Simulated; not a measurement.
# TbBr: a trial structure relaxed, part 2 of 2

Where does this trial cell of TbBr go when cell and atoms are let free?

DFT PBE, scalar-relativistic, plane waves, PAW; 4f electrons in the core of a trivalent norm-conserving potential.

## 4. Coarse relaxation, continued

The end of the coarse run is made exact in the group found at a tolerance of 0.06 Å and reduced to its primitive cell.

File input.yaml:

```yaml
crystal:
  lattice:
    - [3.6429728329, 0.0, 0.0]
    - [0.0, 3.6429728329, 0.0]
    - [0.0, 0.0, 3.6429728329]
  atoms:
    - { symbol: Tb, position: [0.5, 0.5, 0.5] }
    - { symbol: Br, position: [0.0, 0.0, 0.0] }
basis:
  ecutwfc: 690
kpoints:
  mp_grid: { grid: [6, 6, 6] }
hamiltonian:
  xc: pbe
  pseudopotentials:
    kind: paw
    paw: { Tb: "pseudopotentials/pbe/nc/lanthanide_3plus/Tb.nc.paw" }
scf:
  occupations: { method: gaussian, width: 0.1 }
  lower_state_search: "off"
output:
  forces: true
  stress: true
  eigenvalues: true
relax:
  adjacent_minimum: "off"
  f_tol: 0.04
  max_steps: 70
  cell: { stress_tol: 0.4 }
```

Launch:

```bash
dft run input.yaml --threads 1 --pin off --max-ram 2560MiB --backend cpu --events-out ev --progress --plain --runs-dir out
```

Log, shortened:

```text
[...]
relax step   3: F+E_penalty+E_count = -3945.19140860 eV  Δ(F+E_penalty+E_count) = +3.519e-5 eV  max|allowed force component| = 2.021e-30 eV/Å  Δτ_max = 0.0000 Å  P = -0.214 GPa  Ω = 46.636 Å³  stress off target by 2.14e-1 GPa  SCF on the basis re-selected at this cell (its energy is not [...]
SCF converged after 4 iterations
Free energy (F): -3945.191409 eV
[...]
E sigma→0 (E₀):  -3945.190398 eV
Entropy (-TS):   -0.002021 eV (-1.011 meV/atom)
Fermi energy:    12.771438 eV
[...]
--- Forces (eV/Å), atoms counted from 1 ---
  atom   1  Tb     0.00000000    -0.00000000    -0.00000000
  atom   2  Br     0.00000000    -0.00000000     0.00000000
[...]
--- Stress (GPa, compression-positive) ---
       -0.213929       0.000000      -0.000000
        0.000000      -0.213929       0.000000
       -0.000000       0.000000      -0.213929
  P = ⅓ Tr σ = -0.2139 GPa (-2.139 kbar)
--- Band table (eV; the first three rows and the last of 20) ---
  k-point 0: bands = ["-33.7224", "-10.3475", "-10.3475", "-10.3475", "-5.8063", "7.6122", "7.6122", "7.6122", "10.9624", "10.9624", "11.6732", "16.0175", "16.0175"]
[...]
--- Relaxed structure (2 steps of the walk, 2 accepted, 1 SCFs on fresh bases) ---
  F+E_penalty+E_count = -3945.19140860 eV   max|allowed force component| = 2.021e-30 eV/Å   (the final SCF, on the basis selected at the relaxed cell)
  cell:  # Å, volume = 46.6359 Å³
    - [3.599482753532616, 3.932106969790606e-34, 3.851859888774472e-34]
    - [3.932106969790606e-34, 3.599482753532616, 0.0]
    - [3.851859888774472e-34, 0.0, 3.599482753532616]
  atoms:
    - { symbol: Tb, position: [0.5, 0.5, 0.5] }
    - { symbol: Br, position: [-5.506977727874921e-37, 8.043058733543795e-87, 2.7534888639374605e-37] }
```

Wall time 13 s (1 thread of AMD EPYC (Zen 3), shared host); peak memory 0.33 GiB.

## 5. Relaxation on the finer mesh

The end of the coarse run is made exact in the group found at a tolerance of 0.06 Å and reduced to its primitive cell.

File input.yaml:

```yaml
crystal:
  lattice:
    - [3.5994827535, 0.0, 0.0]
    - [0.0, 3.5994827535, 0.0]
    - [0.0, 0.0, 3.5994827535]
  atoms:
    - { symbol: Tb, position: [0.5, 0.5, 0.5] }
    - { symbol: Br, position: [0.0, 0.0, 0.0] }
basis:
  ecutwfc: 690
kpoints:
  mp_grid: { grid: [16, 16, 16] }
hamiltonian:
  xc: pbe
  pseudopotentials:
    kind: paw
    paw: { Tb: "pseudopotentials/pbe/nc/lanthanide_3plus/Tb.nc.paw" }
scf:
  occupations: { method: gaussian, width: 0.1 }
output:
  forces: true
  stress: true
  eigenvalues: true
relax:
  adjacent_minimum: "off"
  f_tol: 0.01
  max_steps: 80
  cell: { stress_tol: 0.05 }
```

Launch:

```bash
dft run input.yaml --threads 1 --pin off --max-ram 2560MiB --backend cpu --events-out ev --progress --plain --runs-dir out
```

Log, shortened:

```text
Warning: RAYON_NUM_THREADS=1 ignored (pool sized by the plan → 1); use --threads N
Tb: read from a norm-conserving record beside PAW files; such a site has no one-centre terms, and under a hybrid no exact exchange with its core (scaled_semilocal), whatever hamiltonian.pseudopotentials.frozen_core_exchange says
[...]
[... 4 set-up lines as earlier in the session ...]
[...]
Crystal: 2 atoms, lattice volume = 46.636 Å³
Basis set: ecut = 690 eV, 1935 PW (Γ), exchange–correlation on 64×64×64 points (8 copies of the dense FFT grid, shifted against one another)
Bands: 13, of which v1, the nominal top of the filled ones, is band 9 counted from 1 (8 counted from 0)
[... 1 set-up line as earlier in the session ...]
[...]
  atom   2  Br    -0.00000000    -0.00000000    -0.00000000
[...]
--- Stress (GPa, compression-positive) ---
       -0.014904      -0.000000       0.000000
        0.000000      -0.014904      -0.000000
        0.000000      -0.000000      -0.014904
  P = ⅓ Tr σ = -0.0149 GPa (-0.149 kbar)
--- Band table (eV; the first three rows and the last of 165) ---
  k-point 0: bands = ["-34.0806", "-10.7023", "-10.7023", "-10.7023", "-5.9695", "7.3824", "7.3824", "7.3824", "10.7360", "10.7360", "11.2957", "15.6731", "15.6731"]
[...]
--- Relaxed structure (3 steps of the walk, 3 accepted, 1 SCFs on fresh bases) ---
  F+E_penalty+E_count = -3945.16857786 eV   max|allowed force component| = 6.574e-31 eV/Å   (the final SCF, on the basis selected at the relaxed cell)
  cell:  # Å, volume = 47.5140 Å³
    - [3.621934732441536, -1.0191379289049122e-33, 3.209883240645393e-34]
    - [-1.0191379289049122e-33, 3.621934732441536, 0.0]
    - [3.5308715647099323e-34, 3.209883240645393e-35, 3.621934732441536]
  atoms:
    - { symbol: Tb, position: [0.5, 0.5, 0.5] }
    - { symbol: Br, position: [2.8424925274635176e-35, 2.7867573798711634e-37, 0.0] }
```

Wall time 1.7 min (1 thread of AMD EPYC (Zen 3), shared host); peak memory 0.49 GiB.

The steps of the relaxation:

```
step  energy from step 1 (eV/cell)  largest force component (eV/Å)  pressure (GPa)  volume (Å³)
   1                        0.0000                          0.0000            1.02        46.64
   2                       -0.0025                          0.0000           -0.23        47.72
   3                       -0.0027                          0.0000           -0.02        47.51
   4                       -0.0027                          0.0000           -0.01        47.51
```

Step 1 is the start. Step 4 repeats the geometry before it on a plane-wave basis chosen anew for that cell, so its energy need not be comparable with the rows above.

|  | before | after | change |
| --- | --- | --- | --- |
| a (Å) | 3.599 | 3.622 | +0.6 % |
| b (Å) | 3.599 | 3.622 | +0.6 % |
| c (Å) | 3.599 | 3.622 | +0.6 % |
| volume (Å³/atom) | 23.32 | 23.76 | +1.9 % |
| shortest distance (Å) | 3.117 | 3.137 | +0.6 % |
| space group (0.01 Å) | Pm-3m | Pm-3m | same |

The run keeps the 48 symmetry operations of the start, so it could not have lowered the symmetry.

## 6. Results

The summary covers parts 1 to 2. Changes of volume or cell count from the first structure of part 1.

```
                              quantity                                                                      value
symmetry at the end (tolerance 0.05 Å)                                                space group Pm-3m (No. 221)
                     conventional cell  a = 3.622 Å, b = 3.622 Å, c = 3.622 Å, α = 90.00°, β = 90.00°, γ = 90.00°
                                volume                                                              23.76 Å³/atom
              energy over the elements                                                              -0.77 eV/atom
                       gap on the mesh                                                               none (metal)
```

The space group Pm-3m (No. 221) is kept, and the volume per atom shrinks by 20.8 % from the first guess. It lies below the elements, which doesn't yet make it stable: competing phases were not computed in this session. No finished test with a distortion of lower symmetry is shown, so the end may be a saddle point. Spin-orbit coupling is left out for Tb. The lanthanide's 4f electrons sit in the core of its potential, so it is trivalent by construction and shows no f bands or moments.

